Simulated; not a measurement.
# Nb3Te8Mo: from a guess to a relaxed structure

The task: take a trial cell of Nb3Te8Mo to zero force and stress, then test the end with a random kick.

Program: an electronic-structure code. Level of theory: DFT PBE, scalar-relativistic, plane waves, PAW. These are calculated values, not measurements.

**1. The structure to begin with**

The structure is hexagonal, space group P-6m2 (No. 187). Conventional cell: a = 3.640 Å, b = 3.640 Å, c = 29.904 Å, α = 90.00°, β = 90.00°, γ = 120.00°. Nb (site symmetry -6m2) is surrounded by 6 Te at 2.78 Å. Nb (site symmetry 3m) has 6 Te at 2.78 Å as nearest neighbours. Around Te (site symmetry 3m) lie 3 Nb at 2.78 Å. Te (site symmetry 3m) is surrounded by 3 Mo at 2.78 Å. Mo (site symmetry -6m2) has 6 Te at 2.78 Å as nearest neighbours.

As a file:

```
Nb Te Mo
1.0
     3.63967    0.00000    0.00000
    -1.81983    3.15205    0.00000
     0.00000    0.00000   29.90366
Nb Te Mo
3 8 1
Direct
  0.33333 0.66667 0.50000
  0.66667 0.33333 0.25000
  0.66667 0.33333 0.75000
  0.33333 0.66667 0.18891
  0.33333 0.66667 0.68891
  0.66667 0.33333 0.93891
  0.66667 0.33333 0.43891
  0.66667 0.33333 0.06109
  0.66667 0.33333 0.56109
  0.33333 0.66667 0.31109
  0.33333 0.66667 0.81109
  0.33333 0.66667 0.00000
```

The start is an ordering of an alloy on its end members' structure types: elements ordered on the sites of the Te2Mo type, Nb/Mo on Mo (P-6m2, No. 187).

**2. The guess as it stands, on a coarse mesh**

File input.yaml:

```yaml
crystal:
  lattice:
    - [3.6396685, 0.0, 0.0]
    - [-1.81983425, 3.15204538, 0.0]
    - [0.0, 0.0, 29.90365888]
  atoms:
    - { symbol: Nb, position: [0.33333333, 0.66666667, 0.5] }
    - { symbol: Nb, position: [0.66666667, 0.33333333, 0.25] }
    - { symbol: Nb, position: [0.66666667, 0.33333333, 0.75] }
    - { symbol: Te, position: [0.33333333, 0.66666667, 0.18891135] }
    - { symbol: Te, position: [0.33333333, 0.66666667, 0.68891135] }
    - { symbol: Te, position: [0.66666667, 0.33333333, 0.93891135] }
    - { symbol: Te, position: [0.66666667, 0.33333333, 0.43891135] }
    - { symbol: Te, position: [0.66666667, 0.33333333, 0.06108865] }
    - { symbol: Te, position: [0.66666667, 0.33333333, 0.56108865] }
    - { symbol: Te, position: [0.33333333, 0.66666667, 0.31108865] }
    - { symbol: Te, position: [0.33333333, 0.66666667, 0.81108865] }
    - { symbol: Mo, position: [0.33333333, 0.66666667, 0.0] }
basis:
  ecutwfc: 420
kpoints:
  mp_grid: { grid: [6, 6, 1] }
hamiltonian:
  xc: pbe
scf:
  occupations: { method: gaussian, width: 0.1 }
  lower_state_search: "off"
output:
  forces: true
  stress: true
  eigenvalues: true
```

Run with:

```
$ dft run input.yaml --threads 4 --pin off --max-ram 8192MiB --backend cpu --events-out ev --progress --plain --runs-dir out
```

The log of the run, shortened:

```text
[...]
SCF converged after 10 iterations
Free energy (F): -74457.175646 eV
[...]
E sigma→0 (E₀):  -74457.151291 eV
Entropy (-TS):   -0.048710 eV (-4.059 meV/atom)
Fermi energy:    10.240182 eV
[...]
--- Forces (eV/Å), atoms counted from 1 ---
  atom   1  Nb    -0.00000000     0.00000000     0.00000000
  atom   2  Nb    -0.00000000     0.00000000     0.03835316
  atom   3  Nb    -0.00000000    -0.00000000    -0.03835316
  atom   4  Te     0.00000000     0.00000000    -0.43240750
  atom   5  Te     0.00000000     0.00000000    -0.40441204
  atom   6  Te    -0.00000000    -0.00000000     0.58478800
  atom   7  Te    -0.00000000    -0.00000000    -0.43100409
  atom   8  Te     0.00000000    -0.00000000    -0.58478800
[...]
--- Stress (GPa, compression-positive) ---
        1.040330       0.000000       0.000000
        0.000000       1.040330       0.000000
        0.000000       0.000000       0.919129
  P = ⅓ Tr σ = 0.9999 GPa (9.999 kbar)
--- Band table (eV; the first three rows and the last of 7) ---
[...]
```

Wall time 8.5 s (4 threads of Intel Xeon at 2.70GHz, shared host); peak memory 1.1 GiB.

From the probe: pressure 1.0 GPa, largest force 0.58 eV/Å, gap on this mesh none (metal). A guess like this is first relaxed loosely on the coarse mesh.

**3. Rough relaxation on the coarse mesh**

input.yaml: that of step 2 with these lines changed.

```diff
@@ -31 +31,6 @@
   eigenvalues: true
+relax:
+  adjacent_minimum: "off"
+  f_tol: 0.04
+  max_steps: 70
+  cell: { stress_tol: 0.4 }
```

Run with:

```
$ dft run input.yaml --threads 4 --pin off --max-ram 8192MiB --backend cpu --events-out ev --progress --plain --runs-dir out
```

The log of the run:

```text
Warning: RAYON_NUM_THREADS=4 ignored (pool sized by the plan → 4); use --threads N
Engine: dft, x86_64-unknown-linux-gnu
Pseudopotentials: kind: paw
Pseudopotential: Nb, paw, valence charge 13, recommended cutoff 420 eV (normal), Nb.paw
Pseudopotential: Te, paw, valence charge 16, recommended cutoff 420 eV (normal), Te.paw
Pseudopotential: Mo, paw, valence charge 14, recommended cutoff 420 eV (normal), Mo.paw
Functional definition: PBE
  parameter kappa = 0.804
  parameter beta = 0.06672455060314922
  exchange = pbe_x(kappa = kappa, mu = beta*pi^2/3)
  correlation = pbe_c(beta = beta)
Crystal: 12 atoms, lattice volume = 343.067 Å³
Basis set: ecut = 420 eV, 6639 PW (Γ), exchange–correlation on 50×50×400 points (8 copies of the dense FFT grid, shifted against one another)
Bands: 109, of which v1, the nominal top of the filled ones, is band 91 counted from 1 (90 counted from 0)
Symmetry: 12 space group operations
Space group: P-6m2 (ITA 187), of the structure as read, at distance tolerance 7.0e-5 Å
k-points: 7 of 36 (time reversal used)
Non-local potential: Nb, projectors of the file, l = 0: 3, l = 1: 2, l = 2: 2, l = 3: 1
Non-local potential: Te, projectors of the file, l = 0: 2, l = 1: 2, l = 2: 2, l = 3: 2
Non-local potential: Mo, projectors of the file, l = 0: 3, l = 1: 2, l = 2: 2, l = 3: 1
PAW form: soft (Blöchl's): semilocal exchange-correlation on the pseudo side does not see the compensation charge
PAW one-centre angular grid: Nb, 590 points (default); XC on 64 Gauss nodes
PAW one-centre angular grid: Te, 590 points (default); XC on 64 Gauss nodes
PAW one-centre angular grid: Mo, 590 points (default); XC on 64 Gauss nodes
Initial density: superposition of atomic densities (neutral atoms: chi_scale 0, normalization atom), corrected by the library's trained network
Initial wavefunctions: pseudopotential atomic-orbital guess
Functional: x = pbe(κ = 0.804, μ = 0.2195149727645171), c = pbe(β = 0.06672455060314922)
SCF iter   1: F=—  HF=-74457.180067 eV  |F-HF|=—  |Δ(HF+E_count)|=         —  Δρ=5.01e-3  dr2=3.14e-1  ethr=1.77e-3  ⟨swp⟩=6.6  Hψ=2856  notcnv=0  defer=1
preconditioner: auto → LDOS  [insulator: Δε(μ)=0.126 eV  Ē_g=6.884 eV  σ=0.100 eV  W_gap=0.62  n_scr=100 (ndim 8)  ℏωp=16.7 eV  f_vac=0.078  D(μ)=8.78/eV (n_scr^D=62)  ε∞_Penn≈6.9  β→1.0]
SCF iter   2: F=—  HF=-74457.197279 eV  |F-HF|=—  |Δ(HF+E_count)|=   1.72e-2  Δρ=4.74e-3  dr2=4.59e-1  ethr=1.74e-4  ⟨swp⟩=2.0  Hψ=1081  notcnv=0  defer=31
SCF iter   3: F=—  HF=-74457.187864 eV  |F-HF|=—  |Δ(HF+E_count)|=   9.42e-3  Δρ=3.22e-3  dr2=1.34e-1  ethr=1.74e-4  ⟨swp⟩=2.1  Hψ=923  notcnv=0  defer=31
SCF iter   4: F=—  HF=-74457.176772 eV  |F-HF|=—  |Δ(HF+E_count)|=   1.11e-2  Δρ=7.09e-4  dr2=1.72e-2  ethr=7.40e-5  ⟨swp⟩=1.6  Hψ=884  notcnv=0  defer=13
SCF iter   5: F=—  HF=-74457.175890 eV  |F-HF|=—  |Δ(HF+E_count)|=   8.82e-4  Δρ=4.67e-4  dr2=3.87e-3  ethr=9.51e-6  ⟨swp⟩=2.0  Hψ=810  notcnv=0  defer=13
SCF iter   6: F=—  HF=-74457.175671 eV  |F-HF|=—  |Δ(HF+E_count)|=   2.19e-4  Δρ=1.57e-4  dr2=5.11e-4  ethr=2.14e-6  ⟨swp⟩=2.0  Hψ=884  notcnv=0  defer=11
SCF iter   7: F=—  HF=-74457.175629 eV  |F-HF|=—  |Δ(HF+E_count)|=   4.19e-5  Δρ=3.69e-5  dr2=3.55e-5  ethr=2.82e-7  ⟨swp⟩=2.0  Hψ=1248  notcnv=0  defer=11
SCF iter   8: F=—  HF=-74457.175645 eV  |F-HF|=—  |Δ(HF+E_count)|=   1.61e-5  Δρ=1.53e-5  dr2=5.72e-6  ethr=1.96e-8  ⟨swp⟩=1.0  Hψ=743  notcnv=0  defer=12
SCF iter   9: F=—  HF=-74457.175646 eV  |F-HF|=—  |Δ(HF+E_count)|=   9.10e-8  Δρ=3.43e-6  dr2=2.58e-7  ethr=3.16e-9  ⟨swp⟩=1.1  Hψ=689  notcnv=0  defer=12
SCF iter  10: F=-74457.175646 eV  HF=-74457.175646 eV  |F-HF|=7.13e-9  |Δ(HF+E_count)|=   5.43e-9  Δρ=1.08e-6  dr2=1.02e-8  ethr=5.52e-11  ⟨swp⟩=10.4  Hψ=2935  notcnv=0
SCF 1 converged in 10 iterations: F = -74457.175646 eV  dr2 = 1.02e-8
relax step   1: F+E_penalty+E_count = -74457.17564558 eV  Δ(F+E_penalty+E_count) = +0.000e0 eV  max|allowed force component| = 5.848e-1 eV/Å  Δτ_max = 0.0000 Å  P = +1.000 GPa  Ω = 343.067 Å³  (10 SCF iters, dr2 threshold 1.00e-7 eV, accepted)
[... 15 lines left out ...]
relax step   2: F+E_penalty+E_count = -74456.85276449 eV  Δ(F+E_penalty+E_count) = +3.229e-1 eV  max|allowed force component| = 1.809e0 eV/Å  Δτ_max = 0.1676 Å  P = -1.323 GPa  Ω = 348.377 Å³  energy of the carried Pulay correction = -8.462e-4 eV  (8 SCF iters, dr2 threshold 1.20e-6 eV, rejected (line search))
[... 15 lines left out ...]
relax step   3: F+E_penalty+E_count = -74457.25720189 eV  Δ(F+E_penalty+E_count) = -8.156e-2 eV  max|allowed force component| = 6.179e-2 eV/Å  Δτ_max = 0.0601 Å  P = -0.179 GPa  Ω = 341.018 Å³  energy of the carried Pulay correction = +3.300e-4 eV  (10 SCF iters, accepted)
[... 13 lines left out ...]
relax step   4: F+E_penalty+E_count = -74457.25492017 eV  Δ(F+E_penalty+E_count) = +2.282e-3 eV  max|allowed force component| = 4.009e-2 eV/Å  Δτ_max = 0.0128 Å  P = -0.131 GPa  Ω = 343.086 Å³  energy of the carried Pulay correction = -3.051e-6 eV  (8 SCF iters, dr2 threshold 2.39e-7 eV, rejected (line search))
[... 14 lines left out ...]
relax step   5: F+E_penalty+E_count = -74457.25826928 eV  Δ(F+E_penalty+E_count) = -1.067e-3 eV  max|allowed force component| = 5.206e-3 eV/Å  Δτ_max = 0.0042 Å  P = -0.004 GPa  Ω = 341.029 Å³  energy of the carried Pulay correction = +3.282e-4 eV  (9 SCF iters, accepted)
[... 9 lines left out ...]
relax step   6: F+E_penalty+E_count = -74457.25786674 eV  Δ(F+E_penalty+E_count) = +4.025e-4 eV  max|allowed force component| = 5.221e-3 eV/Å  Δτ_max = 0.0000 Å  P = -0.005 GPa  Ω = 341.029 Å³  stress off target by 1.66e-2 GPa  SCF on the basis re-selected at this cell (its energy is not comparable with the rows above)  (5 SCF iters)
basis re-selected at this cell: Δ(F+E_penalty+E_count) = +4.025e-4 eV, ΔP = -0.000 GPa vs the last step (what re-selecting the basis moved, of the pressure what is left beyond the Pulay correction that the steps carried, after the strain that the cell walked since its last selection, with what the two solves' SCF thresholds leave and, on support functions, any second-order correction that the steps lacked; it is no measure of the basis error at this ecutwfc). This SCF's stress stands 1.66e-2 GPa from its target on what of the cell is left free (relax.cell.stress_tol is 4.00e-1 GPa) and its largest allowed force component is 5.22e-3 eV/Å (relax.f_tol is 4.00e-2 eV/Å): within both
SCF converged after 5 iterations
Free energy (F): -74457.257867 eV
Harris-Foulkes:  -74457.257867 eV  (|F-HF|=1.75e-10)
Internal energy: -74457.210920 eV  (E = F + TS)
E sigma→0 (E₀):  -74457.234393 eV
Entropy (-TS):   -0.046947 eV (-3.912 meV/atom)
Fermi energy:    10.358037 eV
--- Per-component energies (eV) ---
  E_band       = -2550.405977
  E_kinetic    = 3064.384351
  E_local      = -15850.368225  (includes V_loc(G=0)·N_el)
  E_nonlocal   = -1976.917195
  E_hartree    = 8710.322109
  E_xc         = -1702.456855
  E_vxc        = -1698.582130  (∫ρ·V_xc dr)
  E_paw        = -49722.901032  (= ΣΔE_a)
  E_vpaw       = -3509.566655  (= ΣTr[D̂ρ^β])
  E_aug_tail   = -0.001309  (compensation charges beyond the density's cutoff)
  E_ewald      = -16979.272763
  E_smearing   = -0.046947  (= −TS)
  E_closure    = -0.000000  (closes the sum)
  Σ components = -74457.257867   (vs F -74457.257867, Δ=0.00e0)
--- Forces (eV/Å), atoms counted from 1 ---
  atom   1  Nb     0.00000000    -0.00000000    -0.00000000
  atom   2  Nb     0.00000000     0.00000000    -0.00039716
  atom   3  Nb     0.00000000     0.00000000     0.00039716
  atom   4  Te     0.00000000     0.00000000     0.00029881
  atom   5  Te     0.00000000     0.00000000     0.00053634
  atom   6  Te     0.00000000    -0.00000000    -0.00522149
  atom   7  Te     0.00000000    -0.00000000     0.00161797
  atom   8  Te     0.00000000    -0.00000000     0.00522149
  atom   9  Te     0.00000000    -0.00000000    -0.00161797
  atom  10  Te     0.00000000     0.00000000    -0.00053634
  atom  11  Te     0.00000000     0.00000000    -0.00029881
  atom  12  Mo     0.00000000     0.00000000     0.00000000
  max |Σ_I F_I| component: 3.47e-17 eV/Å
--- Stress (GPa, compression-positive) ---
        0.001317      -0.000000      -0.000000
        0.000000       0.001317      -0.000000
       -0.000000      -0.000000      -0.016599
  P = ⅓ Tr σ = -0.0047 GPa (-0.047 kbar)
--- Band table (eV; the first three rows and the last of 7) ---
  k-point 0: bands = ["-50.6022", "-44.6003", "-44.6003", "-44.5887", "-26.3210", "-26.3210", "-26.3096", "-26.3096", "-26.2619", "-26.2619", "-26.2514", "-26.2514", "-26.2396", "-26.2292", "-25.9499", "-25.9499", "-25.9499", "-25.9499", "-25.9395", "-25.9395", "-25.9371", "-25.9371", "-25.9356", "-25.9356", "-25.9356", "-25.9356", "-25.9062", "-25.9062", "-25.9062", "-25.9062", "-25.8961", "-25.8961", "-25.8927", "-25.8927", "-25.8914", "-25.8914", "-25.8893", "-25.8893", "-25.8893", "-25.8893", "-25.8823", "-25.8759", "-25.8728", "-25.8728", "-24.6977", "-24.6384", "-24.6384", "-20.6599", "-20.6599", "-20.6456", "-20.6292", "-20.6292", "-20.6292", "-20.6292", "-20.6191", "-20.6191", "-2.1465", "-1.8119", "-1.7624", "-1.6723", "-1.1715", "-0.9582", "-0.8767", "-0.7635", "5.1939", "5.5372", "5.6655", "6.1496", "7.9462", "8.3567", "8.3567", "8.7743", "8.8175", "9.0822", "9.0822", "9.0838", "9.0838", "9.0960", "9.0960", "9.1376", "9.1376", "9.9226", "9.9226", "9.9305", "9.9305", "9.9491", "9.9491", "9.9588", "9.9627", "10.5288", "10.7952", "10.9470", "12.9116", "12.9116", "13.1867", "13.1867", "13.3095", "13.3095", "13.3311", "13.3311", "13.3533", "13.3533", "13.5243", "13.5243", "13.5767", "13.5767", "13.6335", "13.6335", "15.3783"]
[... 3 lines left out ...]
--- Relaxed structure (5 steps of the walk, 3 accepted, 1 SCFs on fresh bases) ---
  F+E_penalty+E_count = -74457.25786674 eV   max|allowed force component| = 5.221e-3 eV/Å   (the final SCF, on the basis selected at the relaxed cell)
  cell:  # Å, volume = 341.0290 Å³
    - [3.657023235745348, 0.0, 0.0]
    - [-1.828511617872674, 3.1670750243854386, 0.0]
    - [0.0, 0.0, 29.444569929243734]
  atoms:
    - { symbol: Nb, position: [0.3333333333333334, 0.6666666666666667, 0.5] }
    - { symbol: Nb, position: [0.6666666666666667, 0.33333333333333337, 0.2501177571116674] }
    - { symbol: Nb, position: [0.6666666666666667, 0.33333333333333337, 0.7498822428883326] }
    - { symbol: Te, position: [0.3333333333333334, 0.6666666666666667, 0.18704784753285525] }
    - { symbol: Te, position: [0.3333333333333334, 0.6666666666666667, 0.6870155215687389] }
    - { symbol: Te, position: [0.6666666666666667, 0.33333333333333337, 0.9398295447536339] }
    - { symbol: Te, position: [0.6666666666666667, 0.33333333333333337, 0.4370192458842757] }
    - { symbol: Te, position: [0.6666666666666667, 0.33333333333333337, 0.060170455246366154] }
    - { symbol: Te, position: [0.6666666666666667, 0.33333333333333337, 0.5629807541157245] }
    - { symbol: Te, position: [0.3333333333333334, 0.6666666666666667, 0.31298447843126126] }
    - { symbol: Te, position: [0.3333333333333334, 0.6666666666666667, 0.8129521524671448] }
    - { symbol: Mo, position: [0.3333333333333334, 0.6666666666666667, 4.350780659328486e-20] }
```

It took 53 s on 4 threads of Intel Xeon at 2.70GHz, shared host; peak memory 1.2 GiB.

The steps of the relaxation:

| step | E - E(step 1) (eV/cell) | largest force component (eV/Å) | pressure (GPa) | volume (Å³) |
| --- | --- | --- | --- | --- |
| 1 | 0.0000 | 0.5848 | 1.00 | 343.07 |
| 2 | 0.3229 | 1.8092 | -1.32 | 348.38 |
| 3 | -0.0816 | 0.0618 | -0.18 | 341.02 |
| 4 | -0.0793 | 0.0401 | -0.13 | 343.09 |
| 5 | -0.0826 | 0.0052 | 0.00 | 341.03 |
| 6 | -0.0822 | 0.0052 | 0.00 | 341.03 |

Step 1 is the start. Step 6 repeats the geometry before it on a plane-wave basis chosen anew for that cell, so its energy need not be comparable with the rows above. Steps 2, 4 were tried and not accepted.

|  | before | after | change |
| --- | --- | --- | --- |
| a (Å) | 3.640 | 3.657 | +0.5 % |
| b (Å) | 3.640 | 3.657 | +0.5 % |
| c (Å) | 29.904 | 29.445 | -1.5 % |
| volume (Å³/atom) | 28.59 | 28.42 | -0.6 % |
| shortest distance (Å) | 2.784 | 2.756 | -1.0 % |
| space group (0.01 Å) | P-6m2 | P-6m2 | same |

The run keeps the 12 symmetry operations of the start, so it could not have lowered the symmetry.

**4. Spin check on a coarse mesh**

File input.yaml:

```yaml
crystal:
  lattice:
    - [3.6570232357, 0.0, 0.0]
    - [-1.8285116179, 3.1670750244, 0.0]
    - [0.0, 0.0, 29.4445699292]
  atoms:
    - { symbol: Nb, position: [0.3333333333, 0.6666666667, 0.5], spin: 1.0 }
    - { symbol: Nb, position: [0.6666666667, 0.3333333333, 0.2501177571], spin: 1.0 }
    - { symbol: Nb, position: [0.6666666667, 0.3333333333, 0.7498822429], spin: 1.0 }
    - { symbol: Te, position: [0.3333333333, 0.6666666667, 0.1870478475] }
    - { symbol: Te, position: [0.3333333333, 0.6666666667, 0.6870155216] }
    - { symbol: Te, position: [0.6666666667, 0.3333333333, 0.9398295448] }
    - { symbol: Te, position: [0.6666666667, 0.3333333333, 0.4370192459] }
    - { symbol: Te, position: [0.6666666667, 0.3333333333, 0.0601704552] }
    - { symbol: Te, position: [0.6666666667, 0.3333333333, 0.5629807541] }
    - { symbol: Te, position: [0.3333333333, 0.6666666667, 0.3129844784] }
    - { symbol: Te, position: [0.3333333333, 0.6666666667, 0.8129521525] }
    - { symbol: Mo, position: [0.3333333333, 0.6666666667, 0.0], spin: 1.0 }
basis:
  ecutwfc: 420
kpoints:
  mp_grid: { grid: [6, 6, 1] }
hamiltonian:
  xc: pbe
scf:
  occupations: { method: gaussian, width: 0.1 }
  lower_state_search: "off"
output:
  forces: true
  stress: true
  eigenvalues: true
  populations: true
magnetization:
  spin_polarized: true
```

Run with:

```
$ dft run input.yaml --threads 4 --pin off --max-ram 8192MiB --backend cpu --events-out ev --progress --plain --runs-dir out
```

The log of the run, shortened:

```text
[...]
SCF converged after 33 iterations
Magnetization: -0.0004 μB (90.4998 up, 90.5002 down)
Absolute magnetization: 0.0004 μB (∫|ρ↑−ρ↓|, with the PAW one-centre terms)
Spin contamination: 0.0000 ħ² per cell (⟨S²⟩ above its minimum at these occupations)
[...]
Free energy (F): -74457.257867 eV
[...]
E sigma→0 (E₀):  -74457.234393 eV
Entropy (-TS):   -0.046947 eV (-3.912 meV/atom)
Fermi energy:    10.358049 eV
[...]
  site symbol       q [e]    m [muB]
     0     Nb     12.9381    -0.0001
     1     Nb     12.9366    -0.0001
     2     Nb     12.9366    -0.0001
     3     Te     15.9537    -0.0000
     4     Te     15.9391     0.0000
     5     Te     15.8934    -0.0000
     6     Te     15.9413     0.0000
     7     Te     15.8934    -0.0000
     8     Te     15.9413     0.0000
     9     Te     15.9391     0.0000
    10     Te     15.9537    -0.0000
    11     Mo     14.0035     0.0000
  spilling = 0.004036 (of n_electrons = 181.000000)
```

It took 44 s on 4 threads of Intel Xeon at 2.70GHz, shared host; peak memory 1.3 GiB.

Per atom:

| atom | Löwdin electrons |
| --- | --- |
| Nb1 | 12.94 |
| Nb2 | 12.94 |
| Nb3 | 12.94 |
| Te4 | 15.95 |
| Te5 | 15.94 |
| Te6 | 15.89 |
| Te7 | 15.94 |
| Te8 | 15.89 |
| Te9 | 15.94 |
| Te10 | 15.94 |
| Te11 | 15.95 |
| Mo12 | 14.00 |

The Löwdin counts miss 0.73 of the 181 electrons, which the atomic orbitals do not span, so they are no charges.

The same cell is solved with trial moments on Mo and Nb. The largest site moment that stays is 0.00 μB and the cell's total 0.00 μB. The workflow keeps spin only above 0.25 μB on a site, so the next run goes without spin.

[end of part 1 of 3]
